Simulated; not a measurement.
# C6H15NSi: a spread of methods and bases, part 2 of 2

Gaussian basis; the settings change from run to run. Earlier steps stand in the parts before.

### 8 B3LYP/cc-pVTZ

This run has multiplicity 3, restricted open-shell orbitals, D3(BJ) dispersion, high accuracy.

The input, in.yaml:

```yaml
crystal:
  periodic: [false, false, false]
  atoms:
    - {symbol: C, position_ang: [-0.368012, -2.284369, -1.808560]}
    - {symbol: C, position_ang: [-0.318113, -1.578982, -0.678758]}
    - {symbol: N, position_ang: [0.268311, -0.333938, -0.485699]}
    - {symbol: Si, position_ang: [1.684524, 0.116311, -1.391308]}
    - {symbol: C, position_ang: [-0.266401, 0.481906, 0.631489]}
    - {symbol: C, position_ang: [0.215130, -0.078614, 1.968270]}
    - {symbol: C, position_ang: [-1.793192, 0.497665, 0.577693]}
    - {symbol: C, position_ang: [0.214844, 1.921499, 0.484293]}
    - {symbol: H, position_ang: [-0.803362, -3.274203, -1.801850]}
    - {symbol: H, position_ang: [0.024726, -1.916966, -2.748975]}
    - {symbol: H, position_ang: [-0.765228, -2.010047, 0.214184]}
    - {symbol: H, position_ang: [2.195242, -1.103362, -2.055726]}
    - {symbol: H, position_ang: [1.419554, 1.154073, -2.425658]}
    - {symbol: H, position_ang: [2.740922, 0.652865, -0.490960]}
    - {symbol: H, position_ang: [1.306029, -0.054420, 2.021310]}
    - {symbol: H, position_ang: [-0.182999, 0.508019, 2.799954]}
    - {symbol: H, position_ang: [-0.107917, -1.112693, 2.106476]}
    - {symbol: H, position_ang: [-2.135888, 0.863340, -0.392638]}
    - {symbol: H, position_ang: [-2.184312, 1.157738, 1.355174]}
    - {symbol: H, position_ang: [-2.223158, -0.492169, 0.735508]}
    - {symbol: H, position_ang: [-0.216715, 2.532725, 1.279067]}
    - {symbol: H, position_ang: [-0.099668, 2.343838, -0.473149]}
    - {symbol: H, position_ang: [1.300382, 2.003284, 0.565365]}
basis:
  gaussian: {orbitals: cc-pVTZ}
magnetization: {spin_polarized: false, initial_magnetization: 2}
hamiltonian: {xc: {name: B3LYP}, dispersion: d3bj}
accuracy: high
output: {forces: true}
```

Started as:

```console
$ dft run in.yaml --threads 4 --pin off --events-out ev --progress --plain --max-ram 66560MiB --backend cuda --devices 0, --max-vram 37GiB
```

What it wrote:

```text
Functional definition: B3LYP
  name "B3LYP"
  cite "Stephens, Devlin, Chabalowski & Frisch, J. Phys. Chem. 98, 11623 (1994) doi:10.1021/j100096a001"
  cite "Becke, Phys. Rev. A 38, 3098 (1988) doi:10.1103/PhysRevA.38.3098"
  cite "Lee, Yang & Parr, Phys. Rev. B 37, 785 (1988) doi:10.1103/PhysRevB.37.785"
  cite "Vosko, Wilk & Nusair, Can. J. Phys. 58, 1200 (1980) doi:10.1139/p80-159"
  parameter a0 = 0.2
  parameter ax = 0.72
  parameter ac = 0.81
  exchange = (1 - a0 - ax)*slater_x + ax*b88_x + a0*exact_x
  correlation = (1 - ac)*vwn_rpa_c + ac*lyp_c
8456 factors; integrals over basis functions are off by at most 1.7e-8 eV
mean field evaluation 1: about -15813.9265 eV, gradient 9.0e1 eV
mean field evaluation 2: about -15814.2555 eV, gradient 8.9e1 eV
mean field evaluation 4: about -15825.8586 eV, gradient 4.3e1 eV
mean field evaluation 8: about -15833.9660 eV, gradient 3.9e0 eV
mean field evaluation 16: about -15834.0795 eV, gradient 1.1e-1 eV
mean field evaluation 32: about -15834.0798 eV, gradient 3.2e-6 eV
mean field evaluation 64: about -15831.8359 eV, gradient 8.4e0 eV
mean field -15834.07978475 eV, -581.8916993649 hartree, gradient 1.5e-8 eV, S^2 2.000000; 2 other end points of the search recorded, 0 dependent functions left out
the calculation of the forces begins
reference -15834.07984290 eV, -581.8917015017 hartree; 37, 35 occupied and 417, 419 virtual orbitals, 8456 factors
Total energy: -15835.20628699 eV, -581.9330975586 hartree
Atom 0 at    -0.368012    -2.284369    -1.808560 Å, force     0.353662    -3.763803    -6.838261 eV/Å
Atom 1 at    -0.318113    -1.578982    -0.678758 Å, force    -0.283524     3.512757     7.639488 eV/Å
Atom 2 at     0.268311    -0.333938    -0.485699 Å, force    -0.621328    -0.503468    -0.305639 eV/Å
Atom 3 at     1.684524     0.116311    -1.391308 Å, force     0.788743     0.196158    -0.433671 eV/Å
Atom 4 at    -0.266401     0.481906     0.631489 Å, force    -0.087503     0.262778     0.039322 eV/Å
Atom 5 at     0.215130    -0.078614     1.968270 Å, force     0.133765    -0.234399     0.249003 eV/Å
Atom 6 at    -1.793192     0.497665     0.577693 Å, force    -0.397387    -0.124797     0.015538 eV/Å
Atom 7 at     0.214844     1.921499     0.484293 Å, force     0.147793     0.296190    -0.007568 eV/Å
Atom 8 at    -0.803362    -3.274203    -1.801850 Å, force     0.051618     0.130685    -0.158815 eV/Å
Atom 9 at     0.024726    -1.916966    -2.748975 Å, force    -0.222544    -0.113312     0.028100 eV/Å
Atom 10 at    -0.765228    -2.010047     0.214184 Å, force     0.068513     0.207321    -0.162868 eV/Å
Atom 11 at     2.195242    -1.103362    -2.055726 Å, force    -0.044510     0.055988     0.018716 eV/Å
Atom 12 at     1.419554     1.154073    -2.425658 Å, force    -0.065302    -0.003836     0.117613 eV/Å
Atom 13 at     2.740922     0.652865    -0.490960 Å, force     0.043200    -0.074607    -0.055382 eV/Å
Atom 14 at     1.306029    -0.054420     2.021310 Å, force    -0.066492    -0.004169     0.015327 eV/Å
Atom 15 at    -0.182999     0.508019     2.799954 Å, force     0.033062    -0.004236    -0.099768 eV/Å
Atom 16 at    -0.107917    -1.112693     2.106476 Å, force     0.041938     0.097313    -0.033592 eV/Å
Atom 17 at    -2.135888     0.863340    -0.392638 Å, force     0.018862    -0.031223     0.064025 eV/Å
Atom 18 at    -2.184312     1.157738     1.355174 Å, force     0.072596     0.006337    -0.056692 eV/Å
Atom 19 at    -2.223158    -0.492169     0.735508 Å, force     0.072322     0.124094    -0.044253 eV/Å
Atom 20 at    -0.216715     2.532725     1.279067 Å, force     0.032787    -0.046120    -0.070337 eV/Å
Atom 21 at    -0.099668     2.343838    -0.473149 Å, force     0.025314    -0.011977     0.076326 eV/Å
Atom 22 at     1.300382     2.003284     0.565365 Å, force    -0.095585     0.026327     0.003390 eV/Å
Dipole moment:    -0.061203     0.268742     0.288002 e Å
```

It took 23 s on 1 × H100 (card shared with other runs) with 4 threads of AMD EPYC 7R13, shared host; peak host memory 2.1 GiB.

Largest force 8.413 eV/Å, dipole 1.91 D.

### 9 PBE0-DH/cc-pVTZ-DK

Options: unrestricted orbitals.

in.yaml, as its differences from that of step 8:

```diff
@@ -27,6 +27,4 @@
 basis:
-  gaussian: {orbitals: cc-pVTZ}
-magnetization: {spin_polarized: false, initial_magnetization: 2}
-hamiltonian: {xc: {name: B3LYP}, dispersion: d3bj}
-accuracy: high
-output: {forces: true}
+  gaussian: {orbitals: cc-pVTZ-DK}
+magnetization: {spin_polarized: true, initial_magnetization: 0}
+hamiltonian: {xc: {name: PBE0-DH}}
```

The command is unchanged.

What it wrote:

```text
Functional definition: PBE0-DH
  name "PBE0-DH"
  cite "Brémond & Adamo, J. Chem. Phys. 135, 024106 (2011) doi:10.1063/1.3604569"
  cite "Perdew, Burke & Ernzerhof, Phys. Rev. Lett. 77, 3865 (1996) doi:10.1103/PhysRevLett.77.3865"
  parameter a = 1/2
  parameter c = 1/8
  exchange = (1 - a)*pbe_x + a*exact_x
  correlation = (1 - c)*pbe_c + c*(mp2_os + mp2_ss)
2558 factors; integrals over basis functions are off by at most 1.2e-3 eV
mean field evaluation 1: about -15828.6957 eV, gradient 4.5e1 eV
mean field evaluation 2: about -15828.9661 eV, gradient 4.5e1 eV
mean field evaluation 4: about -15837.9007 eV, gradient 6.1e0 eV
mean field evaluation 8: about -15838.0667 eV, gradient 5.1e-1 eV
mean field evaluation 16: about -15838.0678 eV, gradient 3.2e-4 eV
mean field -15838.06779031 eV, -582.0382558661 hartree, gradient 7.9e-6 eV, S^2 0.000000; 0 other end points of the search recorded, 0 dependent functions left out
12 core orbitals not correlated: weight in the atoms' cores, before any rotation towards them, 1.000 or more for the frozen orbitals, at most 0.000 for the correlated occupied ones
reference -15838.06781641 eV, -582.0382568250 hartree; 24, 24 occupied and 418, 418 virtual orbitals, 2558 factors
second order -46.11493277 eV of doubles, -0.00000000 eV of singles
Total energy: -15843.83218300 eV, -582.2500933902 hartree
Relativity: scalar
```

Run time: 8.5 s. Hardware: 1 × H100 (card shared with other runs) with 4 threads of AMD EPYC 7R13, shared host; peak host memory 2.4 GiB.

⟨S²⟩ 0.000.

### 10 B97/def2-SVP

This run has charge +1, multiplicity 2.

in.yaml, as its differences from that of step 9:

```diff
@@ -27,4 +27,6 @@
 basis:
-  gaussian: {orbitals: cc-pVTZ-DK}
-magnetization: {spin_polarized: true, initial_magnetization: 0}
-hamiltonian: {xc: {name: PBE0-DH}}
+  gaussian: {orbitals: def2-SVP}
+total_charge: 1
+magnetization: {spin_polarized: true, initial_magnetization: 1}
+hamiltonian: {xc: {name: B97}}
+output: {forces: true}
```

Started as:

```console
$ dft run in.yaml --threads 4 --pin off --events-out ev --progress --plain --max-ram 66560MiB --backend cpu
```

What it wrote:

```text
Functional definition: B97
  name "B97"
  cite "Becke, J. Chem. Phys. 107, 8554 (1997) doi:10.1063/1.475007"
  parameter cx = 0.1943
  parameter cx0 = 0.8094
  parameter cx1 = 0.5073
  parameter cx2 = 0.7481
  parameter css0 = 0.1737
  parameter css1 = 2.3487
  parameter css2 = -2.4868
  parameter cos0 = 0.9454
  parameter cos1 = 0.7471
  parameter cos2 = -4.5961
  exchange = spin_sum(e_x_unif_s*poly(b97_u_x, cx0, cx1, cx2)) + cx*exact_x
  correlation = spin_sum(e_c_pw_same_spin*poly(b97_u_same, css0, css1, css2))
      + integral(e_c_pw_opposite_spin*poly(b97_u_opposite, cos0, cos1, cos2))
1955 factors; integrals over basis functions are off by at most 1.5e-3 eV
mean field evaluation 1: about -15793.5437 eV, gradient 6.2e1 eV
mean field evaluation 2: about -15770.2003 eV, gradient 9.1e1 eV
mean field evaluation 4: about -15813.5229 eV, gradient 1.2e1 eV
mean field evaluation 8: about -15814.5169 eV, gradient 1.1e0 eV
mean field evaluation 16: about -15814.5274 eV, gradient 5.9e-3 eV
mean field -15814.52741371 eV, -581.1731629823 hartree, gradient 4.2e-5 eV, S^2 0.765453; 0 other end points of the search recorded, 0 dependent functions left out
the calculation of the forces begins
reference -15814.52744265 eV, -581.1731640458 hartree; 36, 35 occupied and 155, 156 virtual orbitals, 1955 factors
Total energy: -15814.52744265 eV, -581.1731640458 hartree
Atom 0 at    -0.368012    -2.284369    -1.808560 Å, force     0.361221    -0.824145    -1.722036 eV/Å
Atom 1 at    -0.318113    -1.578982    -0.678758 Å, force     0.572868     1.664550     2.200818 eV/Å
Atom 2 at     0.268311    -0.333938    -0.485699 Å, force    -2.034922    -1.842729     0.502842 eV/Å
Atom 3 at     1.684524     0.116311    -1.391308 Å, force     2.528406     0.865212    -1.755056 eV/Å
Atom 4 at    -0.266401     0.481906     0.631489 Å, force    -0.264365     0.812667     0.503379 eV/Å
Atom 5 at     0.215130    -0.078614     1.968270 Å, force     0.335382    -0.448061     0.109086 eV/Å
Atom 6 at    -1.793192     0.497665     0.577693 Å, force    -0.284464    -0.270581    -0.216102 eV/Å
Atom 7 at     0.214844     1.921499     0.484293 Å, force     0.219129     0.078946    -0.220230 eV/Å
Atom 8 at    -0.803362    -3.274203    -1.801850 Å, force    -0.273842    -0.390113    -0.021400 eV/Å
Atom 9 at     0.024726    -1.916966    -2.748975 Å, force     0.074877     0.106685    -0.415026 eV/Å
Atom 10 at    -0.765228    -2.010047     0.214184 Å, force    -0.374491     0.057982     0.215770 eV/Å
Atom 11 at     2.195242    -1.103362    -2.055726 Å, force    -0.131158    -0.110842     0.074814 eV/Å
Atom 12 at     1.419554     1.154073    -2.425658 Å, force    -0.310639     0.001375     0.121753 eV/Å
Atom 13 at     2.740922     0.652865    -0.490960 Å, force    -0.197533    -0.142464     0.210214 eV/Å
Atom 14 at     1.306029    -0.054420     2.021310 Å, force     0.343106     0.007033     0.112757 eV/Å
Atom 15 at    -0.182999     0.508019     2.799954 Å, force    -0.135580     0.218096     0.100325 eV/Å
Atom 16 at    -0.107917    -1.112693     2.106476 Å, force    -0.109325    -0.323562     0.131011 eV/Å
Atom 17 at    -2.135888     0.863340    -0.392638 Å, force    -0.169345     0.167128    -0.274403 eV/Å
Atom 18 at    -2.184312     1.157738     1.355174 Å, force    -0.043081     0.161821     0.185169 eV/Å
Atom 19 at    -2.223158    -0.492169     0.735508 Å, force    -0.211994    -0.277964     0.119644 eV/Å
Atom 20 at    -0.216715     2.532725     1.279067 Å, force    -0.105567     0.143150     0.201447 eV/Å
Atom 21 at    -0.099668     2.343838    -0.473149 Å, force    -0.113765     0.217154    -0.257183 eV/Å
Atom 22 at     1.300382     2.003284     0.565365 Å, force     0.325081     0.128659     0.092408 eV/Å
Dipole moment:    -0.134126    -0.438300    -0.203050 e Å
```

Wall time 14 s (4 threads of AMD EPYC 7R13, shared host).

Largest force 3.197 eV/Å, ⟨S²⟩ 0.765.

### 11 The runs in one table

```
             level  charge  multiplicity  geometry  functions  energy (eV)     time
 r2SCAN/def2-TZVPP      -1             2    scaled        469   -15824.983     25 s
    wPBEh/def2-SVP       1             2   relaxed        191   -15806.392      8 s
CCSD(T)/cc-pVTZ-DK       0             1   relaxed        454   -15827.737  2.8 min
   wB97X/6-31++G**       0             1   relaxed        246   -15832.326     12 s
  rPW86-PBE/STO-3G       0             1   relaxed         59   -15670.983    2.2 s
    B3LYP5/cc-pVTZ       0             1   relaxed        454   -15830.951      6 s
     B3LYP/cc-pVTZ       0             3   relaxed        454   -15835.206     23 s
PBE0-DH/cc-pVTZ-DK       0             1   relaxed        454   -15843.832    8.5 s
      B97/def2-SVP       1             2   relaxed        191   -15814.527     14 s
```

### 12 Summary of results

This closing draws on all 2 parts.

| quantity | value |
| --- | --- |
| runs | 9 |
| quickest | rPW86-PBE/STO-3G, 2.2 s |
| slowest | CCSD(T)/cc-pVTZ-DK, 2.8 min |
| spread of total energies, same state and geometry | 172.8 eV |

What this shows: Run time spans a factor of 76, from rPW86-PBE/STO-3G to CCSD(T)/cc-pVTZ-DK. The jobs differ in tasks and options as well as level. The totals spread over 173 eV; they can't be compared across methods or bases. Some of these runs are scalar-relativistic and others not, which shifts the totals of all-electron atoms past neon by eV; core potentials, where a basis has them, take the core out of the total altogether.
